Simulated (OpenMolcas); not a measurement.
# Mn³⁺ among point charges: CASSCF and CASPT2 levels and susceptibility, part 2 of 2

Aim: the splitting of the states of Mn³⁺ in the field of 5 point charges, its lowest levels with spin-orbit coupling and its magnetic susceptibility.

OpenMolcas 26.06; ANO-RCC-VDZP, DKH2, active space 4 electrons in 5 orbitals (3d), orbitals: per spin and parity. Surroundings: 5 point charges of -1.5 e arranged as a trigonal bipyramid (D3h), 2.01 Å from the ion, with the axial distance 2.372 Å. The steps go on from the part before.

### Step 6. RASSI: spin-orbit coupling between the states

Input file a.inp:

```
&RASSI
NrOfJobIphs=3 5 45 50
1 2 3 4 5
1 2 3 4 5 6 7 8 9 10 11 12 13 14 15 16 17 18 19 20 21 22 23 24 25 26 27
28 29 30 31 32 33 34 35 36 37 38 39 40 41 42 43 44 45
1 2 3 4 5 6 7 8 9 10 11 12 13 14 15 16 17 18 19 20 21 22 23 24 25 26 27
28 29 30 31 32 33 34 35 36 37 38 39 40 41 42 43 44 45 46 47 48 49 50
IphNames
JOB001
JOB002
JOB003
EJob
SpinOrbit
DIPRint=1.0
SOCoupling=1000.0
Subsets=2
Property=9
'ANGMOM' 1 'ANGMOM' 2 'ANGMOM' 3 'MLTPL  1' 1 'MLTPL  1' 2 'MLTPL  1' 3
'AMFI' 1 'AMFI' 2 'AMFI' 3
SOProperty=3
'ANGMOM' 1 'ANGMOM' 2 'ANGMOM' 3
```

Log:

```text
SPIN-FREE ENERGIES:
  (Shifted by EMIN (a.u.) =      -1160.9698604604)

 SF State       Relative EMIN(au)   Rel lowest level(eV)    D:o, cm**(-1)      L_eff

     1             0.0000000000        0.0000000000              0.0000         2.0
     2             0.0000000005        0.0000000141              0.0001         2.0
     3             0.0015439407        0.0420127667            338.8558         2.0
     4             0.0070657436        0.1922686770           1550.7515         2.0
     5             0.0070657436        0.1922686770           1550.7515         2.0
     6             0.1049919792        2.8569772984          23043.0759         4.9
     7             0.1050231531        2.8578255851          23049.9178         4.9
     8             0.1071705211        2.9162584442          23521.2106         5.0
     9             0.1071705211        2.9162584442          23521.2106         5.0
    10             0.1080955205        2.9414289607          23724.2245         5.0
    11             0.1080955205        2.9414289607          23724.2245         5.0
    12             0.1084582537        2.9512994336          23803.8353         4.6
    13             0.1084582537        2.9512994336          23803.8353         4.6
    14             0.1093253932        2.9748955013          23994.1504         4.8
    15             0.1138140340        3.0970376388          24979.2932         5.0
    16             0.1138140340        3.0970376388          24979.2932         5.0
    17             0.1204225984        3.2768658369          26429.7054         1.7
    18             0.1207789801        3.2865634781          26507.9221         2.5
    19             0.1207789801        3.2865634781          26507.9221         2.5
    20             0.1229866376        3.3466368994          26992.4470         3.0
    21             0.1229866376        3.3466368994          26992.4470         3.0
    22             0.1267034493        3.4477764976          27808.1928         3.2
    23             0.1267551070        3.4491821755          27819.5304         3.2
    24             0.1277743386        3.4769168788          28043.2259         2.7
    25             0.1277743386        3.4769168788          28043.2259         2.7
    26             0.1303663018        3.5474477927          28612.0960         3.0
    27             0.1344852438        3.6595299133          29516.0993         4.0
    28             0.1344852438        3.6595299133          29516.0993         4.0
    29             0.1347334994        3.6662852925          29570.5851         4.0
    30             0.1372645834        3.7351595971          30126.0938         3.9
    31             0.1372645834        3.7351595971          30126.0938         3.9
    32             0.1395053836        3.7961348763          30617.8926         4.0
    33             0.1395053836        3.7961348763          30617.8926         4.0
    34             0.1409377483        3.8351115052          30932.2603         4.0
    35             0.1409946548        3.8366600099          30944.7499         4.0
    51             0.1559561139        4.2437820525          34228.4106         5.9
    52             0.1574026604        4.2831445885          34545.8909         6.0
    53             0.1574026604        4.2831445885          34545.8909         6.0
    54             0.1603077471        4.3621960257          35183.4837         5.2
    55             0.1603234970        4.3626246011          35186.9404         5.2
Eigenvalues of complex Hamiltonian:
   -----------------------------------
  (Shifted by EMIN (a.u.) =      -1160.9698604604)

 SO State       Relative EMIN(au)   Rel lowest level(eV)    D:o, cm**(-1)     J-value

     1            -0.0019843903        0.0000000000              0.0000         1.3
     2            -0.0019665476        0.0004855242              3.9160         1.4
     3            -0.0011246180        0.0233955962            188.6982         1.9
     4            -0.0011246179        0.0233955977            188.6982         1.9
     5            -0.0002338736        0.0476339861            384.1940         2.1
     6            -0.0002338731        0.0476339997            384.1941         2.1
     7             0.0007076689        0.0732546628            590.8387         2.0
     8             0.0007076867        0.0732551477            590.8426         2.0
     9             0.0008544892        0.0772498454            623.0620         2.2
    10             0.0009594823        0.0801068546            646.1054         2.2
    11             0.0009594824        0.0801068564            646.1054         2.2
    12             0.0013146962        0.0897727169            724.0658         2.2
    13             0.0013146962        0.0897727167            724.0658         2.2
    14             0.0016729094        0.0995201942            802.6845         1.6
    15             0.0016729094        0.0995201942            802.6845         1.6
    16             0.0062959679        0.2253200241           1817.3286         2.4
    17             0.0062959679        0.2253200242           1817.3286         2.4
    18             0.0066587435        0.2351916530           1896.9486         2.8
    19             0.0072179399        0.2504081624           2019.6780         3.5
    20             0.0074483594        0.2566781953           2070.2493         3.4
    21             0.0074483594        0.2566781949           2070.2493         3.4
    22             0.0077447124        0.2647423711           2135.2912         3.1
    23             0.0077447124        0.2647423709           2135.2912         3.1
    24             0.0079661884        0.2707690395           2183.8996         2.4
    25             0.0079661887        0.2707690480           2183.8997         2.4
    26             0.1040843218        2.8862766935          23279.3915         3.9
    27             0.1040843218        2.8862766931          23279.3915         3.9
    28             0.1045833588        2.8998561827          23388.9175         3.6
    29             0.1046126128        2.9006522226          23395.3379         3.6
    30             0.1054994562        2.9247844631          23589.9776         3.7
    31             0.1054994562        2.9247844631          23589.9776         3.7
    32             0.1063487625        2.9478952631          23776.3788         3.8
    33             0.1063488184        2.9478967842          23776.3910         3.8
    34             0.1066091501        2.9549807708          23833.5272         3.7
    35             0.1070670653        2.9674412778          23934.0280         4.0
    36             0.1070670653        2.9674412784          23934.0280         4.0
    37             0.1071107190        2.9686291565          23943.6089         3.8
    38             0.1071107190        2.9686291565          23943.6089         3.8
    39             0.1075282368        2.9799903949          24035.2435         4.5
    40             0.1077552072        2.9861665747          24085.0577         4.5
    41             0.1077552072        2.9861665738          24085.0577         4.5
Weights of the five most important spin-orbit-free states for each spin-orbit state.

 SO State  Total energy (au)           Spin-free states, spin, and weights
 -------------------------------------------------------------------------------------------------------
    1        -0.001984       1 2.0  0.4894    2 2.0  0.4894    4 2.0  0.0074    5 2.0  0.0074    3 2.0  0.0055
    2        -0.001967       1 2.0  0.4940    2 2.0  0.4940    4 2.0  0.0055    5 2.0  0.0055   19 1.0  0.0003
    3        -0.001125       1 2.0  0.4848    2 2.0  0.4848    4 2.0  0.0217    3 2.0  0.0079   19 1.0  0.0003
    4        -0.001125       1 2.0  0.4848    2 2.0  0.4848    5 2.0  0.0217    3 2.0  0.0079   18 1.0  0.0003
    5        -0.000234       1 2.0  0.9656    5 2.0  0.0115    4 2.0  0.0115    3 2.0  0.0109   21 1.0  0.0001
    6        -0.000234       2 2.0  0.9656    4 2.0  0.0115    5 2.0  0.0115    3 2.0  0.0109   20 1.0  0.0001
    7         0.000708       2 2.0  0.4927    1 2.0  0.4927    4 2.0  0.0071    5 2.0  0.0071   22 1.0  0.0003
    8         0.000708       2 2.0  0.4927    1 2.0  0.4927    4 2.0  0.0071    5 2.0  0.0071   23 1.0  0.0003
    9         0.000854       3 2.0  0.8987    5 2.0  0.0444    4 2.0  0.0444    1 2.0  0.0058    2 2.0  0.0058
   10         0.000959       3 2.0  0.9085    5 2.0  0.0564    4 2.0  0.0206    1 2.0  0.0069    2 2.0  0.0069
   11         0.000959       3 2.0  0.9085    4 2.0  0.0564    5 2.0  0.0206    2 2.0  0.0069    1 2.0  0.0069
   12         0.001315       3 2.0  0.9608    2 2.0  0.0162    4 2.0  0.0113    5 2.0  0.0113   18 1.0  0.0001
```

Time for these steps: 19 s (1 thread, shared host).

States without spin-orbit coupling:

| state | degeneracy | E (cm-1) | free-ion L (%) |
| --- | --- | --- | --- |
| 5E | 2 | 0 | D (100) |
| 5A1 | 1 | 339 | D (100) |
| 5E | 2 | 1551 | D (100) |
| 3A2 | 1 | 23043 | H (93) |
| 3A1 | 1 | 23050 | H (93) |
| 3E | 2 | 23521 | H (100) |
| 3E | 2 | 23724 | H (99) |
| 3E | 2 | 23804 | H (83) |
| 3A2 | 1 | 23994 | H (89) |
| 3E | 2 | 24979 | H (100) |
| 3A2 | 1 | 26430 | P (78) |
| 3E | 2 | 26508 | P (64) |
| 3E | 2 | 26992 | F (97) |
| 3A2 | 1 | 27808 | F (94) |
| 3A1 | 1 | 27820 | F (94) |
| 3E | 2 | 28043 | F (77) |
| 3A2 | 1 | 28612 | F (75) |
| 3E | 2 | 29516 | G (100) |
| 3A1 | 1 | 29571 | G (100) |
| 3E | 2 | 30126 | G (93) |
| 3E | 2 | 30618 | G (96) |
| 3A1 | 1 | 30932 | G (99) |
| 3A2 | 1 | 30945 | G (99) |
| 1A1 | 1 | 34228 | I (96) |

With spin-orbit coupling:

```json
{"E (cm-1)": "0.0", "Degeneracy": "1", "Label": "A1", "2S+1": "5", "g": ""}
{"E (cm-1)": "3.9", "Degeneracy": "1", "Label": "A2", "2S+1": "5", "g": ""}
{"E (cm-1)": "188.7", "Degeneracy": "2", "Label": "E", "2S+1": "5", "g": "0.00 0.00 0.07"}
{"E (cm-1)": "384.2", "Degeneracy": "2", "Label": "E", "2S+1": "5", "g": "0.00 0.00 4.09"}
{"E (cm-1)": "590.8", "Degeneracy": "2", "Label": "", "2S+1": "5", "g": "0.00 0.00 8.03"}
{"E (cm-1)": "623.1", "Degeneracy": "1", "Label": "A1", "2S+1": "5", "g": ""}
{"E (cm-1)": "646.1", "Degeneracy": "2", "Label": "E", "2S+1": "5", "g": "0.00 0.00 3.96"}
{"E (cm-1)": "724.1", "Degeneracy": "2", "Label": "E", "2S+1": "5", "g": "0.00 0.00 7.90"}
{"E (cm-1)": "802.7", "Degeneracy": "2", "Label": "E", "2S+1": "5", "g": "0.00 0.00 12.00"}
{"E (cm-1)": "1817", "Degeneracy": "2", "Label": "E", "2S+1": "5", "g": "0.00 0.00 5.75"}
{"E (cm-1)": "1897", "Degeneracy": "1", "Label": "A2", "2S+1": "5", "g": ""}
{"E (cm-1)": "2020", "Degeneracy": "1", "Label": "A1", "2S+1": "5", "g": ""}
{"E (cm-1)": "2070", "Degeneracy": "2", "Label": "E", "2S+1": "5", "g": "0.00 0.00 2.22"}
{"E (cm-1)": "2135", "Degeneracy": "2", "Label": "E", "2S+1": "5", "g": "0.00 0.00 6.02"}
{"E (cm-1)": "2184", "Degeneracy": "2", "Label": "", "2S+1": "5", "g": "0.00 0.00 9.98"}
{"E (cm-1)": "23279", "Degeneracy": "2", "Label": "E", "2S+1": "3", "g": "0.00 0.00 2.04"}
{"E (cm-1)": "23389", "Degeneracy": "1", "Label": "A1", "2S+1": "3", "g": ""}
{"E (cm-1)": "23395", "Degeneracy": "1", "Label": "A2", "2S+1": "3", "g": ""}
{"E (cm-1)": "23590", "Degeneracy": "2", "Label": "E", "2S+1": "3", "g": "0.00 0.00 9.87"}
{"E (cm-1)": "23776", "Degeneracy": "2", "Label": "", "2S+1": "3", "g": "0.00 0.00 4.17"}
{"E (cm-1)": "23834", "Degeneracy": "1", "Label": "A1", "2S+1": "3", "g": ""}
{"E (cm-1)": "23934", "Degeneracy": "2", "Label": "E", "2S+1": "3", "g": "0.00 0.00 0.65"}
{"E (cm-1)": "23944", "Degeneracy": "2", "Label": "E", "2S+1": "3", "g": "0.00 0.00 8.11"}
{"E (cm-1)": "24035", "Degeneracy": "1", "Label": "A2", "2S+1": "3", "g": ""}
```

The table of states holds 24 of 66 computed; the rest, higher up, is left out. Labels of spin-orbit levels are those of the rotation subgroup (D3 for D3h). Principal g values are given for doublets only; a zero marks a field direction without first-order Zeeman splitting.

Powder χT (cm³ K/mol): 0.32 at 2 K, 0.48 at 5 K, 0.55 at 10 K, 0.62 at 20 K, 0.83 at 50 K, 1.11 at 100 K, 1.34 at 150 K, 1.54 at 200 K, 1.73 at 250 K, 1.90 at 300 K.

### Step 7. CASPT2: IPEA 0.25, imaginary shift 0.1 (closed shells correlated: 3s 3p)

Input file a.inp:

```
>>> COPY JOB001 $Project.JobIph
&CASPT2
Multistate=5 1 2 3 4 5
NoMult
Frozen=5
IPEA=0.25
Imaginary=0.1
MaxIter=60
WThr=0.0 0.3 0.05
PrWF=0.5
NoMix
>>> COPY JOB002 $Project.JobIph
&CASPT2
Multistate=45 1 2 3 4 5 6 7 8 9 10 11 12 13 14 15 16 17 18 19 20 21 22
23 24 25 26 27 28 29 30 31 32 33 34 35 36 37 38 39 40 41 42 43 44 45
NoMult
Frozen=5
IPEA=0.25
Imaginary=0.1
MaxIter=60
WThr=0.0 0.3 0.05
PrWF=0.5
NoMix
>>> COPY JOB003 $Project.JobIph
&CASPT2
Multistate=50 1 2 3 4 5 6 7 8 9 10 11 12 13 14 15 16 17 18 19 20 21 22
23 24 25 26 27 28 29 30 31 32 33 34 35 36 37 38 39 40 41 42 43 44 45 46
47 48 49 50
NoMult
Frozen=5
IPEA=0.25
Imaginary=0.1
MaxIter=60
WThr=0.0 0.3 0.05
PrWF=0.5
NoMix
```

Log, shortened:

```text
[...]
      Active orbitals                            5
[...]
      E2 (Variational):          -0.2593999786
      Total energy:           -1161.2292604390
[...]
::    CASPT2 Root  1     Total energy:  -1161.22926044
::    CASPT2 Root  2     Total energy:  -1161.22999489
[...]
::    CASPT2 Root 27     Total energy:  -1161.03260423
::    CASPT2 Root 28     Total energy:  -1161.03260395
::    CASPT2 Root 29     Total energy:  -1161.01372995
::    CASPT2 Root 30     Total energy:  -1161.01158419
```

This run: 5.1 s of run time, 1 thread, shared host.

SS-CASPT2: lowest energy less the reference's lowest, -0.2598 hartree; reference weights 0.946 to 0.962.

States without spin-orbit coupling:

```csv
state,degeneracy,E (cm-1),free-ion L (%)
5E,2,0,D (100)
5A1,1,343,D (100)
5E,2,1729,D (100)
3A2,1,22247,H (93)
3A1,1,22248,H (93)
3E,2,22363,H (83)
3E,2,22393,H (100)
3A2,1,22625,H (89)
3A2,1,22694,P (78)
3E,2,22738,H (99)
3E,2,23158,P (64)
3E,2,23849,F (97)
3E,2,23963,H (100)
3E,2,24818,F (77)
3A1,1,24916,F (94)
3A2,1,24916,F (94)
3E,2,26521,G (100)
3A1,1,26754,G (100)
3A2,1,26824,F (75)
3E,2,27369,G (93)
3E,2,28016,G (96)
3A1,1,28334,G (99)
3A2,1,28339,G (99)
1A1,1,32330,I (56)
```

With spin-orbit coupling:

```csv
E (cm-1),Degeneracy,Label,2S+1,g
0,1,A1,5,
3,1,A2,5,
190,2,E,5,0.00 0.00 0.06
390,2,E,5,0.00 0.00 4.07
590,2,,5,0.00 0.00 8.02
640,1,A1,5,
660,2,E,5,0.00 0.00 3.96
730,2,E,5,0.00 0.00 7.92
800,2,E,5,0.00 0.00 12.00
1990,2,E,5,0.00 0.00 5.80
2070,1,A2,5,
2180,1,A1,5,
2240,2,E,5,0.00 0.00 2.18
2300,2,E,5,0.00 0.00 6.02
2360,2,,5,0.00 0.00 9.98
22160,1,A1,3,
22460,2,E,3,0.00 0.00 2.13
22500,1,A1,3,
22500,1,A2,3,
22550,1,A2,3,
22600,2,E,3,0.00 0.00 2.44
22710,2,E,3,0.00 0.00 8.89
22720,1,A2,3,
22720,1,A1,3,
```

Powder χT (cm³ K/mol): 0.35 at 2 K, 0.49 at 5 K, 0.55 at 10 K, 0.63 at 20 K, 0.83 at 50 K, 1.11 at 100 K, 1.34 at 150 K, 1.55 at 200 K, 1.74 at 250 K, 1.91 at 300 K.

### Step 8. The methods side by side

A. CASSCF
B. SS-CASPT2, IPEA 0.25, imaginary shift 0.1 (closed shells correlated: 3s 3p)

| method | ground state | first state of that spin (cm-1) | first gap with spin-orbit (cm-1) | χT at 300 K |
| --- | --- | --- | --- | --- |
| A | 5E | 5A1 338.9 | 3.9 | 1.90 |
| B | 5E | 5A1 343.4 | 3.5 | 1.91 |

### Step 9. Summary of results

This closing draws on all 2 parts.

```
                                            quantity                                                                        value
                                              method  SS-CASPT2, IPEA 0.25, imaginary shift 0.1 (closed shells correlated: 3s 3p)
                              spin-free ground state                                               5E, 2-fold in its orbital part
first state of the same spin within the active space                                                              5A1 at 343 cm⁻¹
                                        lowest level                                                                    1-fold A1
                                          next level                                                                     3.5 cm⁻¹
                                         χT at 300 K                                                               1.91 cm³ K/mol
                           effective moment at 300 K                                                                      3.91 μB
```

Cost by method:

```csv
method,time of its own steps,time with the reference
A. CASSCF,19 s,19 s
"B. SS-CASPT2, IPEA 0.25, imaginary shift 0.1, +3s 3p",5.1 s,24 s
```

Times are of one thread on a shared host.

What this shows: The spin-free ground state (5E) comes to 100 % from free-ion D terms and keeps the highest spin of the shell. χT at 300 K is 1.91, against 3.01 cm³ K/mol for the spin alone, so spin-orbit coupling lowers it. An active space of the d shell alone favours high spin; real ions in strong fields can be low spin. CASPT2 does not keep the components of a term degenerate, and the means are used. The field of point charges can differ much from that of real complexes. With metal d orbitals alone active, the gaps between spin states are rough; where two lie within a few thousand cm-1, their order is open. Point charges carry no covalency, so the field is a model and not that of real ligands.

Of two timed runs behind this, the shorter took 5.1 s of wall time and the longer 19 s, on one thread (processor not recorded).
